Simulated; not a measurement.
**TiBrF3: a spread of methods and bases**

How do the results and run time of TiBrF3 respond when the settings are drawn wide?

Method: the settings change from run to run; program: unnamed code, Gaussian basis.

## 1. The relaxed structure

The structure was relaxed beforehand with PBE0-D4/def2-SVP.

5 atoms, charge 0, spin multiplicity 1.

Atoms are counted from 1 here; the program's logs count them from 0.

Bond lengths: Ti1–Br2 2.332 Å, Ti1–F3 1.720 Å, Ti1–F4 1.720 Å, Ti1–F5 1.720 Å. Angles: Br2–Ti1–F3 109.9°, Br2–Ti1–F4 109.9°, Br2–Ti1–F5 109.9°, F3–Ti1–F4 109.0°, F3–Ti1–F5 109.0°, F4–Ti1–F5 109.0°.

## 2. RPA/cc-pVTZ-DK

This run has atoms shaken by 0.08 Å.

in.yaml

```yaml
crystal:
  periodic: [false, false, false]
  atoms:
    - {symbol: Ti, position_ang: [-0.010381, -0.034032, -0.041372]}
    - {symbol: Br, position_ang: [0.107732, -0.024341, 2.263362]}
    - {symbol: F, position_ang: [1.600306, 0.076318, -0.773415]}
    - {symbol: F, position_ang: [-0.780635, 1.453171, -0.580318]}
    - {symbol: F, position_ang: [-0.791904, -1.418291, -0.701840]}
basis:
  gaussian: {orbitals: cc-pVTZ-DK}
hamiltonian: {xc: {name: HF}}
correlation: {method: rpa}
scf: {omitted_lower_state_checks: [starts]}
```

Command:

```console
$ dft run in.yaml --threads 4 --pin off --events-out ev --progress --plain --max-ram 3916MiB
```

What it wrote:

```text
Functional definition: HF
  name "HF"
  cite "Fock, Z. Phys. 61, 126 (1930) doi:10.1007/BF01340294"
  parent pbe
  exchange = exact_x
  correlation = 0
these checks for a lower state are left out or cut short: starts
1385 factors; integrals over basis functions are off by at most 1.1e-3 eV
mean field evaluation 1: about -102203.3903 eV, gradient 6.5e1 eV
mean field evaluation 2: about -102203.4122 eV, gradient 6.5e1 eV
mean field evaluation 4: about -102210.8353 eV, gradient 4.7e0 eV
mean field evaluation 8: about -102210.8939 eV, gradient 5.6e-1 eV
mean field evaluation 16: about -102210.8963 eV, gradient 1.7e-6 eV
mean field -102210.89626473 eV, -3756.1811566950 hartree, gradient 1.7e-6 eV, S^2 0.000000; 0 other end points of the search recorded, 0 dependent functions left out
17 core orbitals not correlated: weight in the atoms' cores, before any rotation towards them, 1.000 or more for the frozen orbitals, at most 0.000 for the correlated occupied ones
reference -102210.89626473 eV, -3756.1811566950 hartree; 25, 25 occupied and 159, 159 virtual orbitals, 1385 factors
Total energy: -102253.25787817 eV, -3757.7379172753 hartree
Relativity: scalar
Checks for a lower state left out: starts
```

Wall time 3.8 s (4 threads of Intel Xeon 6975P-C, shared host); peak memory 0.58 GiB.

## 3. RPA/cc-pVTZ

Set apart from the defaults: unrestricted orbitals, atoms shaken by 0.03 Å, a point charge of 2.00 e beside it.

in.yaml

```yaml
crystal:
  periodic: [false, false, false]
  atoms:
    - {symbol: Ti, position_ang: [-0.040143, 0.029458, -0.093154]}
    - {symbol: Br, position_ang: [0.000337, -0.039299, 2.190126]}
    - {symbol: F, position_ang: [1.599659, 0.017005, -0.707513]}
    - {symbol: F, position_ang: [-0.779041, 1.411338, -0.651233]}
    - {symbol: F, position_ang: [-0.826952, -1.403015, -0.751009]}
basis:
  gaussian: {orbitals: cc-pVTZ, point_charges: [{charge: 2.00, position_ang: [5.973, 0.106, -0.335]}]}
magnetization: {spin_polarized: true, initial_magnetization: 0}
hamiltonian: {xc: {name: PBE}}
correlation: {method: rpa}
```

The command is unchanged.

What it wrote, shortened:

```text
Functional definition: PBE
  name "PBE"
  cite "Perdew, Burke & Ernzerhof, Phys. Rev. Lett. 77, 3865 (1996) doi:10.1103/PhysRevLett.77.3865"
  parent pbe
[...]
1390 factors; integrals over basis functions are off by at most 1.2e-3 eV
[...]
mean field -101301.68281341 eV, -3722.7681786461 hartree, gradient 6.9e-6 eV, S^2 0.000000; 0 other end points of the search recorded, 0 dependent functions left out
17 core orbitals not correlated: weight in the atoms' cores, before any rotation towards them, 1.000 or more for the frozen orbitals, at most 0.000 for the correlated occupied ones
reference -101211.82015197 eV, -3719.4657867491 hartree; 25, 25 occupied and 159, 159 virtual orbitals, 1390 factors
Total energy: -101270.02370494 eV, -3721.6047278689 hartree
```

Run time: 4.7 s. Hardware: 4 threads of Intel Xeon 6975P-C, shared host; peak memory 0.63 GiB.

⟨S²⟩ 0.000.

## 4. r2SCAN0/cc-pVDZ

This run has the search for lower states set to full.

in.yaml

```yaml
crystal:
  periodic: [false, false, false]
  atoms:
    - {symbol: Ti, position_ang: [-0.000448, 0.000951, -0.114267]}
    - {symbol: Br, position_ang: [0.008974, -0.018595, 2.217239]}
    - {symbol: F, position_ang: [1.614225, 0.009824, -0.707551]}
    - {symbol: F, position_ang: [-0.814747, 1.404282, -0.685932]}
    - {symbol: F, position_ang: [-0.808004, -1.396472, -0.709488]}
basis:
  gaussian: {orbitals: cc-pVDZ}
hamiltonian: {xc: {name: r2SCAN0}}
scf: {lower_state_search: full}
```

The command is unchanged.

What it wrote, shortened:

```text
Functional definition: r2SCAN0
  name "r2SCAN0"
  cite "Bursch, Neugebauer, Ehlert & Grimme, J. Chem. Phys. 156, 134105 (2022) doi:10.1063/5.0086040"
  cite "Furness, Kaplan, Ning, Perdew & Sun, J. Phys. Chem. Lett. 11, 8208 (2020) doi:10.1021/acs.jpclett.0c02405"
  cite "Furness, Kaplan, Ning, Perdew & Sun, J. Phys. Chem. Lett. 11, 9248 (2020) doi:10.1021/acs.jpclett.0c03077"
  parent r2scan
[...]
1159 factors; integrals over basis functions are off by at most 5.0e-4 eV
[...]
mean field -101313.68555920 eV, -3723.2092714180 hartree, gradient 2.3e-5 eV, S^2 0.000000; 3 other end points of the search recorded, 0 dependent functions left out
reference -101313.68558510 eV, -3723.2092723700 hartree; 42, 42 occupied and 70, 70 virtual orbitals, 1159 factors
Total energy: -101313.68558510 eV, -3723.2092723700 hartree
```

Wall time 5.5 s (4 threads of Intel Xeon 6975P-C, shared host).

## 5. r2SCAN/cc-pVDZ

Set apart from the defaults: charge +1, multiplicity 2, atoms shaken by 0.03 Å, high accuracy.

in.yaml

```yaml
crystal:
  periodic: [false, false, false]
  atoms:
    - {symbol: Ti, position_ang: [0.026610, -0.057251, -0.109456]}
    - {symbol: Br, position_ang: [0.048286, -0.028962, 2.185345]}
    - {symbol: F, position_ang: [1.619941, 0.038791, -0.685135]}
    - {symbol: F, position_ang: [-0.858318, 1.422728, -0.685148]}
    - {symbol: F, position_ang: [-0.839397, -1.425149, -0.666175]}
basis:
  gaussian: {orbitals: cc-pVDZ}
total_charge: 1
magnetization: {spin_polarized: true, initial_magnetization: 1}
hamiltonian: {xc: {name: r2SCAN}}
accuracy: high
scf: {omitted_lower_state_checks: [starts]}
output: {forces: true}
```

Launched as before.

What it wrote, shortened:

```text
Functional definition: r2SCAN
  name "r2SCAN"
  cite "Furness, Kaplan, Ning, Perdew & Sun, J. Phys. Chem. Lett. 11, 8208 (2020) doi:10.1021/acs.jpclett.0c02405"
  cite "Furness, Kaplan, Ning, Perdew & Sun, J. Phys. Chem. Lett. 11, 9248 (2020) doi:10.1021/acs.jpclett.0c03077"
  parent r2scan
[...]
2395 factors; integrals over basis functions are off by at most 4.6e-9 eV
[...]
mean field -101304.20904867 eV, -3722.8610160794 hartree, gradient 2.8e-8 eV, S^2 0.755147; 0 other end points of the search recorded, 0 dependent functions left out
[...]
reference -101304.20907326 eV, -3722.8610169833 hartree; 42, 41 occupied and 70, 71 virtual orbitals, 2395 factors
Total energy: -101304.20907326 eV, -3722.8610169833 hartree
Atom 0 at     0.026610    -0.057251    -0.109456 Å, force    -1.673981     1.888833    -4.267497 eV/Å
Atom 1 at     0.048286    -0.028962     2.185345 Å, force    -0.037120     0.134613     3.088735 eV/Å
Atom 2 at     1.619941     0.038791    -0.685135 Å, force     0.491923    -0.198436    -0.037585 eV/Å
Atom 3 at    -0.858318     1.422728    -0.685148 Å, force     1.025571    -1.689622     1.071427 eV/Å
Atom 4 at    -0.839397    -1.425149    -0.666175 Å, force     0.193607    -0.135387     0.144920 eV/Å
Dipole moment:     0.075395    -0.089187     0.608295 e Å
Checks for a lower state left out: starts
```

Run time: 61 s. Hardware: 4 threads of Intel Xeon 6975P-C, shared host; peak memory 0.75 GiB.

Largest force 4.958 eV/Å, ⟨S²⟩ 0.755.

## 6. All runs side by side

| level | charge | multiplicity | geometry | functions | energy (eV) | time |
| --- | --- | --- | --- | --- | --- | --- |
| RPA/cc-pVTZ-DK | 0 | 1 | shaken | 201 | -102253.258 | 3.8 s |
| RPA/cc-pVTZ | 0 | 1 | shaken, point charge | 201 | -101270.024 | 4.7 s |
| r2SCAN0/cc-pVDZ | 0 | 1 | relaxed | 112 | -101313.686 | 5.5 s |
| r2SCAN/cc-pVDZ | 1 | 2 | shaken | 112 | -101304.209 | 61 s |

## 7. Summary of results

```
quantity                  value
    runs                      4
quickest  RPA/cc-pVTZ-DK, 3.8 s
 slowest   r2SCAN/cc-pVDZ, 61 s
```

**Reading.** The runs differ in state or geometry as well as level, so their energies can't be set against each other. r2SCAN/cc-pVDZ took 16 times as long as RPA/cc-pVTZ-DK. The jobs differ in tasks and options as well as level.
